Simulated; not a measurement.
# HfH3 (Pm-3m): cell relaxations under several functionals in Python

The task is cell relaxations under several functionals, for HfH3 (Pm-3m).

Program: an electronic-structure code through its Python package. The levels of theory stand in the script. These are calculated values, not measurements.

**1. The system**

The structure is cubic, space group Pm-3m (No. 221). Conventional cell: a = 3.085 Å, b = 3.085 Å, c = 3.085 Å, α = 90.00°, β = 90.00°, γ = 90.00°. Hf (site symmetry m-3m) is surrounded by 12 H at 2.18 Å. Around H (site symmetry 4/mmm) lie 4 Hf at 2.18 Å and 8 H at 2.18 Å.

The script holds or builds the structure itself.

**2. The code**

Contents of hfh3_lattice.py:

```python
'''Relaxed cell of HfH3 under several functionals.'''

import warnings

import dft as az
import numpy as np

def edges_and_angles(cell):
    cell = np.asarray(cell)
    a, b, c = np.linalg.norm(cell, axis=1)
    cosines = cell[1] @ cell[2] / (b * c), cell[0] @ cell[2] / (a * c), cell[0] @ cell[1] / (a * b)
    return (a, b, c, *np.degrees(np.arccos(cosines)))


def main() -> None:
    warnings.simplefilter('ignore', az.DeckWarning)

    crystal = (
        az.Lattice.cubic(3.084554)
        .space_group(221)
        .atom('Hf', (0.0, 0.0, 0.0))
        .atom('H', (0.0, 0.5, 0.5))
    )

    setup = crystal.calculation()
    setup = setup.kpoints(7).basis(420)
    setup = setup.occupations('fermi_dirac', width=0.1).relax(cell=True, force_tolerance=0.03)

    levels = [('lda', 'none'), ('pbesol', 'd3bj'), ('pbesol', 'none')]
    print('level            a       b       c    alpha   beta  gamma  V/atom  steps')
    for name, dispersion in levels:
        seen = []
        run = setup.functional(name, dispersion=dispersion).session().plan()
        done = run.execute(on_event=lambda e: seen.append(e) if e['event'] == 'relax_step' else None)
        cell = done.lattice.cell_ang
        label = name if dispersion == 'none' else f'{name}+{dispersion}'
        print('{:13s} {:7.4f} {:7.4f} {:7.4f} {:6.2f} {:6.2f} {:6.2f}'.format(label, *edges_and_angles(cell)), f'{abs(np.linalg.det(cell)) / len(done.lattice.sites):7.3f} {len(seen):5d}')


if __name__ == '__main__':
    main()
```

**3. What the engine is handed**

The engine receives this input (first run):

```yaml
crystal:
  lattice:
    bravais: cubic
    a: 3.084554
  space_group: 221
  atoms:
    - { symbol: Hf, position: [0.0, 0.0, 0.0] }
    - { symbol: H, position: [0.0, 0.5, 0.5] }
basis:
  ecutwfc: 420.0
kpoints:
  mp_grid:
    grid: [7, 7, 7]
hamiltonian:
  xc: lda
  dispersion: none
scf:
  occupations:
    method: fermi_dirac
    width: 0.1
relax:
  f_tol: 0.03
  cell: {}
```

**4. The run**

Command:

```sh
python hfh3_lattice.py
```

The log of the run:

```text
level            a       b       c    alpha   beta  gamma  V/atom  steps
lda            3.0331  3.0331  3.0331  90.00  90.00  90.00   6.976     7
pbesol+d3bj    3.0279  3.0279  3.0279  90.00  90.00  90.00   6.940     6
pbesol         3.0566  3.0566  3.0566  90.00  90.00  90.00   7.139     5
```

Wall time 12 s (1 thread of Arm Neoverse V2, shared host); peak memory 0.38 GiB.

**5. Inputs of later runs**

The engine's inputs for the other runs:

Run 2, against run 1:

```diff
@@ -15,2 +15,2 @@
-  xc: lda
-  dispersion: none
+  xc: pbesol
+  dispersion: d3bj
```

Run 3, against run 1:

```diff
@@ -15 +15 @@
-  xc: lda
+  xc: pbesol
```

**6. The engine's runs**

From the records of these 3 runs:

| run | functional | dispersion | energy (eV/atom) | final volume (Å³/atom) | pressure (GPa) | SCF cycles in all | CPU time (s) |
| --- | --- | --- | --- | --- | --- | --- | --- |
| 1 | lda | none | -3881.2769 | 6.98 | 0.00 | 37 | 4.2 |
| 2 | pbesol | d3bj | -3911.7361 | 6.94 | -0.02 | 32 | 3.7 |
| 3 | pbesol | none | -3911.5523 | 7.14 | -0.01 | 28 | 3.1 |

Energies are free energies F = E - TS of the smeared occupations. Totals under unlike functionals or potentials can't be compared directly.

**7. How the relaxation of run 1 went**

Step by step:

| step | E - E(step 1) (eV/cell) | largest force component (eV/Å) | pressure (GPa) | volume (Å³) |
| --- | --- | --- | --- | --- |
| 1 | 0.0000 | 0.0000 | -7.14 | 29.35 |
| 2 | 0.1034 | 0.0000 | 18.60 | 25.26 |
| 3 | -0.0344 | 0.0000 | -0.99 | 28.09 |
| 4 | -0.0352 | 0.0000 | -0.03 | 27.91 |
| 5 | -0.0335 | 0.0000 | -0.05 | 27.91 |
| 6 | -0.0335 | 0.0000 | 0.00 | 27.90 |
| 7 | -0.0335 | 0.0000 | 0.00 | 27.90 |

Step 1 is the start. Steps 5, 7 each repeat the geometry before them on a plane-wave basis chosen anew, so the energy can jump there without any move. Step 2 was tried and not accepted.

|  | before | after | change |
| --- | --- | --- | --- |
| a (Å) | 3.085 | 3.033 | -1.7 % |
| b (Å) | 3.085 | 3.033 | -1.7 % |
| c (Å) | 3.085 | 3.033 | -1.7 % |
| volume (Å³/atom) | 7.34 | 6.98 | -4.9 % |
| shortest distance (Å) | 2.181 | 2.145 | -1.7 % |
| space group (0.01 Å) | Pm-3m | Pm-3m | same |

The run keeps the 48 symmetry operations of the start, so it could not have lowered the symmetry.

**8. How the relaxation of run 3 went**

Relaxation path:

| step | energy from step 1 (eV/cell) | largest force component (eV/Å) | pressure (GPa) | volume (Å³) |
| --- | --- | --- | --- | --- |
| 1 | 0.0000 | 0.0000 | -3.85 | 29.35 |
| 2 | 0.0389 | 0.0000 | 10.22 | 26.85 |
| 3 | -0.0106 | 0.0000 | -0.32 | 28.62 |
| 4 | -0.0107 | 0.0000 | -0.01 | 28.56 |
| 5 | -0.0098 | 0.0000 | -0.01 | 28.56 |

Step 1 is the start. Step 5 repeats the geometry before it on a plane-wave basis chosen anew for that cell, so its energy need not be comparable with the rows above. Step 2 was tried and not accepted.

|  | before | after | change |
| --- | --- | --- | --- |
| a (Å) | 3.085 | 3.057 | -0.9 % |
| b (Å) | 3.085 | 3.057 | -0.9 % |
| c (Å) | 3.085 | 3.057 | -0.9 % |
| volume (Å³/atom) | 7.34 | 7.14 | -2.7 % |
| shortest distance (Å) | 2.181 | 2.161 | -0.9 % |
| space group (0.01 Å) | Pm-3m | Pm-3m | same |

Forces and stress were held to the start's 48 operations: a distortion of lower symmetry was not tested.

**9. Results**

| quantity | value |
| --- | --- |
| runs compared | 3 |
| relaxed volume | 6.94 (pbesol d3bj) to 7.14 Å³/atom (pbesol) |

From smallest to largest: PBEsol+D3BJ (6.94 Å³ an atom, -5.4 % against the start), LDA (6.98 Å³ an atom, -4.9 % against the start) and PBEsol (7.14 Å³ an atom, -2.7 % against the start). The spread is 2.9 % in volume. In run 1, the volume shrank by 4.9 % over 3 moves, and the space group stayed Pm-3m. In run 3, over 2 moves the cell shrank by 2.7 % in volume, and the space group stayed Pm-3m. Caveats:
- Forces vanish by symmetry, so the ions can't move, and the end may be a saddle.
- The mesh is modest for a metal, so energies can be off by several to tens of meV an atom and pressures by half a GPa or more; differences at equal mesh fare better.
- Spin-orbit coupling, which matters for elements this heavy, is left out.
- This cell is a computed structure, which may not be the phase found in nature.
